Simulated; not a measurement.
# MnPt: magnetic states

The task, for MnPt: find which magnetic order is lowest.

Computed with an electronic-structure code (DFT PBE, scalar-relativistic, plane waves, PAW, unless a step's input says otherwise).

1 further run of the same task is left out (set aside as unsound or not needed).

## 1. Starting point

It takes space group P4/mmm (No. 123, tetragonal). Conventional cell: a = 2.830 Å, b = 2.830 Å, c = 3.660 Å, α = 90.00°, β = 90.00°, γ = 90.00°. Mn (site symmetry 4/mmm) is surrounded by 8 Pt at 2.71 Å and 4 Mn at 2.83 Å. Pt (site symmetry 4/mmm) has 8 Mn at 2.71 Å and 4 Pt at 2.83 Å as nearest neighbours.

Structure file:

```cif
data_structure
_symmetry_space_group_name_H-M 'P4/mmm'
_symmetry_Int_Tables_number 123
_cell_length_a 2.8300
_cell_length_b 2.8300
_cell_length_c 3.6600
_cell_angle_alpha 90.000
_cell_angle_beta 90.000
_cell_angle_gamma 90.000
_cell_volume 29.31
loop_
_atom_site_label
_atom_site_type_symbol
_atom_site_symmetry_multiplicity
_atom_site_Wyckoff_symbol
_atom_site_fract_x
_atom_site_fract_y
_atom_site_fract_z
_atom_site_occupancy
Mn1 Mn 1 a 0.00000 0.00000 0.00000 1
Pt1 Pt 1 d 0.50000 0.50000 0.50000 1
```

The structure comes from the Crystallography Open Database; it is used as listed.

## 2. The base run, which the others are set against

input.yaml reads:

```yaml
crystal:
  lattice:
    - [2.83, 0.0, 0.0]
    - [0.0, 2.83, 0.0]
    - [0.0, 0.0, 3.66]
  atoms:
    - { symbol: Mn, position: [0.0, 0.0, 0.0], spin: 4.05 }
    - { symbol: Pt, position: [0.5, 0.5, 0.5], spin: 0.42 }
basis:
  ecutwfc: 420
kpoints:
  mp_grid: { grid: [14, 14, 12] }
hamiltonian:
  xc: pbe
scf:
  occupations: { method: gaussian, width: 0.1 }
output:
  forces: true
  stress: true
  eigenvalues: true
  populations: true
  write_density: true
  write_potential: true
  elf: true
  volumetric_format: npy
magnetization:
  spin_polarized: true
```

It was run beforehand and gave: -8211.2303 eV/atom at zero smearing, pressure 4.70 GPa, largest force 0.000 eV/Å, no gap on the mesh, site moments Mn +3.75, Pt +0.39 μB, in 11 SCF cycles and 30 s.

## 3. Magnetic start: no spin polarisation

input.yaml reads:

```yaml
crystal:
  lattice:
    - [2.83, 0.0, 0.0]
    - [0.0, 2.83, 0.0]
    - [0.0, 0.0, 3.66]
  atoms:
    - { symbol: Mn, position: [0.0, 0.0, 0.0] }
    - { symbol: Pt, position: [0.5, 0.5, 0.5] }
basis:
  ecutwfc: 420
kpoints:
  mp_grid: { grid: [14, 14, 12] }
hamiltonian:
  xc: pbe
scf:
  occupations: { method: gaussian, width: 0.1 }
  lower_state_search: "off"
output:
  forces: true
  stress: true
  eigenvalues: true
```

Command:

```sh
dft run input.yaml --threads 1 --pin off --max-ram 2560MiB --backend cpu --events-out ev --progress --plain --runs-dir out
```

Log, shortened:

```text
Warning: RAYON_NUM_THREADS=1 ignored (pool sized by the plan → 1); use --threads N
[...]
Pseudopotentials: kind: paw
Pseudopotential: Mn, paw, valence charge 15, recommended cutoff 420 eV (normal), Mn.paw
Pseudopotential: Pt, paw, valence charge 18, recommended cutoff 420 eV (normal), Pt.paw
Functional definition: PBE
[...]
Crystal: 2 atoms, lattice volume = 29.313 Å³
Basis set: ecut = 420 eV, 545 PW (Γ), exchange–correlation on 40×40×50 points (8 copies of the dense FFT grid, shifted against one another)
Bands: 21, of which v1, the nominal top of the filled ones, is band 17 counted from 1 (16 counted from 0)
Symmetry: 16 space group operations
Space group: P4/mmm (ITA 123), of the structure as read, at distance tolerance 3.1e-5 Å
[...]
SCF iter   7: F=-16421.539195 eV  HF=-16421.539195 eV  |F-HF|=3.25e-9  |Δ(HF+E_count)|=   3.15e-9  Δρ=6.04e-6  dr2=4.87e-9  ethr=1.06e-10  ⟨swp⟩=2.2  Hψ=17124  notcnv=0
[...]
SCF converged after 7 iterations
Free energy (F): -16421.539195 eV
[...]
E sigma→0 (E₀):  -16421.526497 eV
Entropy (-TS):   -0.025397 eV (-12.698 meV/atom)
Fermi energy:    19.237387 eV
[...]
--- Forces (eV/Å), atoms counted from 1 ---
  atom   1  Mn    -0.00000000     0.00000000     0.00000000
  atom   2  Pt     0.00000000    -0.00000000     0.00000000
[...]
--- Stress (GPa, compression-positive) ---
      -25.791819       0.000000       0.000000
        0.000000     -25.791819       0.000000
        0.000000       0.000000     -10.015540
  P = ⅓ Tr σ = -20.5331 GPa (-205.331 kbar)
--- Band table (eV; the first three rows and the last of 252) ---
[... band rows left out ...]
[...]
```

It took 7.9 s on 1 thread of Arm Neoverse V1, shared host; peak memory 0.4 GiB.

This run gives -8210.7632 eV/atom at zero smearing, pressure -20.53 GPa and no gap on the mesh.

## 4. Magnetic start: ferromagnetic

input.yaml: that of step 3 with these lines changed.

```diff
@@ -6,3 +6,3 @@
   atoms:
-    - { symbol: Mn, position: [0.0, 0.0, 0.0] }
+    - { symbol: Mn, position: [0.0, 0.0, 0.0], spin: 4.0 }
     - { symbol: Pt, position: [0.5, 0.5, 0.5] }
@@ -21 +21,4 @@
   eigenvalues: true
+  populations: true
+magnetization:
+  spin_polarized: true
```

Command:

```sh
dft run input.yaml --threads 1 --pin off --max-ram 2560MiB --backend cpu --events-out ev --progress --plain --runs-dir out
```

Log:

```text
Warning: RAYON_NUM_THREADS=1 ignored (pool sized by the plan → 1); use --threads N
Engine: dft, aarch64-unknown-linux-gnu
[... 4 set-up lines as earlier in the session ...]
  parameter kappa = 0.804
  parameter beta = 0.06672455060314922
  exchange = pbe_x(kappa = kappa, mu = beta*pi^2/3)
  correlation = pbe_c(beta = beta)
Crystal: 2 atoms, lattice volume = 29.313 Å³
Basis set: ecut = 420 eV, 545 PW (Γ), exchange–correlation on 40×40×50 points (8 copies of the dense FFT grid, shifted against one another)
Bands: 23, of which v1, the nominal top of the filled ones, is band 17 counted from 1 (16 counted from 0)
[... 2 set-up lines as earlier in the session ...]
Magnetic group: BNS 123.339 (UNI 999), of the structure as read, at distance tolerance 3.1e-5 Å
k-points: 252 of 2352
Non-local potential: Mn, projectors of the file, l = 0: 3, l = 1: 2, l = 2: 3, l = 3: 1
Non-local potential: Pt, projectors of the file, l = 0: 3, l = 1: 2, l = 2: 2, l = 3: 1
PAW form: soft (Blöchl's): semilocal exchange-correlation on the pseudo side does not see the compensation charge
PAW one-centre angular grid: Mn, 590 points (default); XC on 64 Gauss nodes
PAW one-centre angular grid: Pt, 590 points (default); XC on 64 Gauss nodes
Initial density: superposition of atomic densities (chi_scale 0.1, normalization cell)
Starting moments: Σ|m| = 4 μB on 1 of 2 sites
Initial wavefunctions: pseudopotential atomic-orbital guess
Functional: x = pbe(κ = 0.804, μ = 0.2195149727645171), c = pbe(β = 0.06672455060314922)
SCF iter   1: F=—  HF=-16424.016030 eV  |F-HF|=—  |Δ(HF+E_count)|=         —  Δρ=1.32e-1 (↑7.23e-2 ↓1.32e-1)  dr2=1.74e1  dr2_m=5.43e-1  M=3.033 μB ∫|m|=3.150 μB  β_m=0.30  ethr=3.10e-3  ⟨swp⟩=4.2  Hψ=41935  notcnv=0
preconditioner: auto → none  [metal: Δε(μ)=0.006 eV  Ē_g=8.871 eV  σ=0.100 eV  W_gap=0.03  n_scr=6 (ndim 8)  ℏωp=28.3 eV  f_vac=0.000  D(μ)=3.16/eV (n_scr^D=36)  sad-step TF]
SCF iter   2: F=—  HF=-16422.618628 eV  |F-HF|=—  |Δ(HF+E_count)|=    1.40e0  Δρ=4.07e-2 (↑4.07e-2 ↓3.38e-2)  dr2=9.41e-1  dr2_m=6.77e-2  M=3.981 μB ∫|m|=4.026 μB  β_m=0.30  ethr=3.10e-3  ⟨swp⟩=3.3  Hψ=24538  notcnv=0  defer=693
SCF iter   3: F=—  HF=-16422.422273 eV  |F-HF|=—  |Δ(HF+E_count)|=   1.96e-1  Δρ=1.85e-2 (↑1.28e-2 ↓1.85e-2)  dr2=5.63e-2  dr2_m=4.36e-2  M=4.109 μB ∫|m|=4.162 μB  β_m=0.30  ethr=2.85e-3  ⟨swp⟩=2.3  Hψ=19634  notcnv=0  defer=712
Mixer restart at iter 3: flushing history
spin-set hold released at iteration 3 (the charge has settled, or the pull on large starting moments outlasts its swing): the magnetisation degrees of freedom join the quasi-Newton model from the next iteration; the mixer history was flushed
SCF iter   4: F=—  HF=-16422.442098 eV  |F-HF|=—  |Δ(HF+E_count)|=   1.98e-2  Δρ=1.50e-2 (↑1.21e-2 ↓1.50e-2)  dr2=6.76e-2  dr2_m=3.23e-2  M=4.179 μB ∫|m|=4.233 μB  β_m=0.30  ethr=1.71e-4  ⟨swp⟩=2.0  Hψ=16788  notcnv=0  defer=720
SCF iter   5: F=—  HF=-16422.452621 eV  |F-HF|=—  |Δ(HF+E_count)|=   1.05e-2  Δρ=1.17e-2 (↑1.15e-2 ↓1.17e-2)  dr2=6.03e-2  dr2_m=2.09e-2  M=4.149 μB ∫|m|=4.215 μB  β_m=0.07  ethr=1.71e-4  ⟨swp⟩=2.2  Hψ=17148  notcnv=0  defer=723
SCF iter   6: F=—  HF=-16422.451985 eV  |F-HF|=—  |Δ(HF+E_count)|=   6.36e-4  Δρ=8.52e-3 (↑8.11e-3 ↓8.52e-3)  dr2=4.28e-3  dr2_m=1.55e-2  M=4.181 μB ∫|m|=4.247 μB  β_m=0.20  ethr=1.71e-4  ⟨swp⟩=1.5  Hψ=14231  notcnv=0  defer=718
SCF iter   7: F=—  HF=-16422.462946 eV  |F-HF|=—  |Δ(HF+E_count)|=   1.10e-2  Δρ=2.86e-3 (↑2.13e-3 ↓2.86e-3)  dr2=3.39e-4  dr2_m=1.61e-3  M=4.205 μB ∫|m|=4.286 μB  β_m=0.35  ethr=1.30e-5  ⟨swp⟩=2.1  Hψ=19007  notcnv=0  defer=718
SCF iter   8: F=—  HF=-16422.464025 eV  |F-HF|=—  |Δ(HF+E_count)|=   1.08e-3  Δρ=8.14e-4 (↑8.14e-4 ↓6.46e-4)  dr2=5.75e-5  dr2_m=9.89e-5  M=4.218 μB ∫|m|=4.304 μB  β_m=0.55  ethr=1.03e-6  ⟨swp⟩=2.0  Hψ=19046  notcnv=0  defer=718
SCF iter   9: F=—  HF=-16422.464084 eV  |F-HF|=—  |Δ(HF+E_count)|=   5.91e-5  Δρ=1.84e-4 (↑1.84e-4 ↓1.55e-4)  dr2=2.97e-6  dr2_m=7.17e-6  M=4.220 μB ∫|m|=4.308 μB  β_m=0.74  ethr=1.74e-7  ⟨swp⟩=2.0  Hψ=17900  notcnv=0  defer=723
SCF iter  10: F=—  HF=-16422.464090 eV  |F-HF|=—  |Δ(HF+E_count)|=   6.34e-6  Δρ=6.46e-5 (↑6.25e-5 ↓6.46e-5)  dr2=3.68e-6  dr2_m=2.34e-7  M=4.222 μB ∫|m|=4.310 μB  β_m=0.76  ethr=9.01e-9  ⟨swp⟩=2.0  Hψ=19211  notcnv=0  defer=723
iter 11 met the thresholds in force, and the SCF goes on: an eigenvalue changes by 0.61 meV, over its tolerance of 0.50 meV (output.eigenvalues, Limitations)
SCF iter  11: F=-16422.464090 eV  HF=-16422.464090 eV  |F-HF|=9.13e-10  |Δ(HF+E_count)|=   1.73e-7  Δρ=8.43e-6 (↑8.43e-6 ↓7.41e-6)  dr2=1.77e-8  dr2_m=1.03e-8  M=4.222 μB ∫|m|=4.310 μB  β_m=0.83  ethr=3.03e-10  ⟨swp⟩=6.3  Hψ=49667  notcnv=0
SCF iter  12: F=-16422.464090 eV  HF=-16422.464090 eV  |F-HF|=3.77e-9  |Δ(HF+E_count)|=   1.54e-8  Δρ=3.24e-6 (↑1.91e-6 ↓3.24e-6)  dr2=5.60e-9  dr2_m=7.18e-10  M=4.222 μB ∫|m|=4.310 μB  ethr=5.37e-11  ⟨swp⟩=1.8  Hψ=32746  notcnv=0
SCF 1 converged in 12 iterations: F = -16422.464090 eV  dr2 = 5.60e-9
SCF converged after 12 iterations
an eigenvalue changed by more than its tolerance at an iteration that met the thresholds in force, so the SCF went on 1 time: the last check found none over its tolerance
Magnetization: 4.2217 μB (18.6108 up, 14.3892 down)
Absolute magnetization: 4.3109 μB (∫|ρ↑−ρ↓|, with the PAW one-centre terms)
Spin contamination: 0.0910 ħ² per cell (⟨S²⟩ above its minimum at these occupations)
Per-site moments (μB) at R_I (Å): [(3.7534763790621675, 1.1185787683205417), (0.3857671368094999, 1.1185787683205417)]
Free energy (F): -16422.464090 eV
Harris-Foulkes:  -16422.464090 eV  (|F-HF|=3.77e-9)
Internal energy: -16422.457116 eV  (E = F + TS)
E sigma→0 (E₀):  -16422.460603 eV
Entropy (-TS):   -0.006974 eV (-3.487 meV/atom)
Fermi energy:    19.417084 eV
--- Per-component energies (eV) ---
  E_band       = -369.930262
  E_kinetic    = 939.608235
  E_local      = -3343.254342  (includes V_loc(G=0)·N_el)
  E_nonlocal   = 446.773063
  E_hartree    = 1313.502679
  E_xc         = -375.021915
  E_vxc        = -447.713368  (∫ρ·V_xc dr)
  E_paw        = -10757.519277  (= ΣΔE_a)
  E_vpaw       = -592.349050  (= ΣTr[D̂ρ^β])
  E_aug_tail   = 0.000181  (compensation charges beyond the density's cutoff)
  E_ewald      = -4646.545741
  E_smearing   = -0.006974  (= −TS)
  E_closure    = 0.000000  (closes the sum)
  Σ components = -16422.464090   (vs F -16422.464090, Δ=0.00e0)
--- Forces (eV/Å), atoms counted from 1 ---
  atom   1  Mn    -0.00000000    -0.00000000     0.00000000
  atom   2  Pt     0.00000000     0.00000000     0.00000000
  max |Σ_I F_I| component: 5.50e-29 eV/Å
--- Stress (GPa, compression-positive) ---
        6.665221       0.000000       0.000000
        0.000000       6.665221       0.000000
        0.000000       0.000000       0.781187
  P = ⅓ Tr σ = 4.7039 GPa (47.039 kbar)
--- Band table (eV; the first three rows and the last of 504) ---
  k-point 0 ↑: bands = ["-79.0697", "-61.5849", "-33.3169", "-33.2309", "-33.2309", "-30.2878", "-30.2874", "-30.2874", "10.1197", "13.3768", "13.5553", "16.1451", "16.1451", "16.8007", "17.4457", "18.0770", "18.9967", "19.3273", "19.3273", "22.3272", "29.6849", "29.8671", "29.8671"]
  k-point 1 ↑: bands = ["-79.0697", "-61.5849", "-33.3168", "-33.2308", "-33.2308", "-30.2890", "-30.2876", "-30.2876", "10.2126", "13.4168", "13.5883", "16.1774", "16.1774", "16.7499", "17.4689", "18.0396", "18.9689", "19.2330", "19.2330", "21.8546", "30.0659", "30.0659", "30.2644"]
  k-point 2 ↑: bands = ["-79.0697", "-61.5849", "-33.3167", "-33.2303", "-33.2303", "-30.2921", "-30.2882", "-30.2882", "10.4847", "13.5279", "13.6839", "16.2742", "16.2742", "16.6062", "17.5368", "17.9309", "18.8882", "18.9741", "18.9741", "20.7621", "30.6357", "30.6357", "31.6603"]
  k-point 251 ↓: bands = ["-78.8060", "-57.4635", "-33.1087", "-33.1087", "-32.9833", "-26.3600", "-26.3600", "-26.2792", "14.0991", "15.0169", "15.0169", "17.9873", "18.0075", "18.6910", "18.6910", "19.9443", "21.5652", "22.5466", "26.5797", "27.2523", "27.2523", "28.5663", "28.5663"]
--- Löwdin populations: 2 sites ---
  site symbol       q [e]    m [muB]
     0     Mn     14.5165     3.9139
     1     Pt     18.1080     0.3663
  spilling = 0.011379 (of n_electrons = 33.000000)
```

It took 31 s on 1 thread of Arm Neoverse V1, shared host; peak memory 0.49 GiB.

Read-out: -8211.2303 eV/atom at zero smearing, pressure 4.70 GPa and no gap on the mesh. Site moments in spheres: Mn +3.75, Pt +0.39 μB; cell moment 4.22 μB.

(Continued in part 2 of 4.)
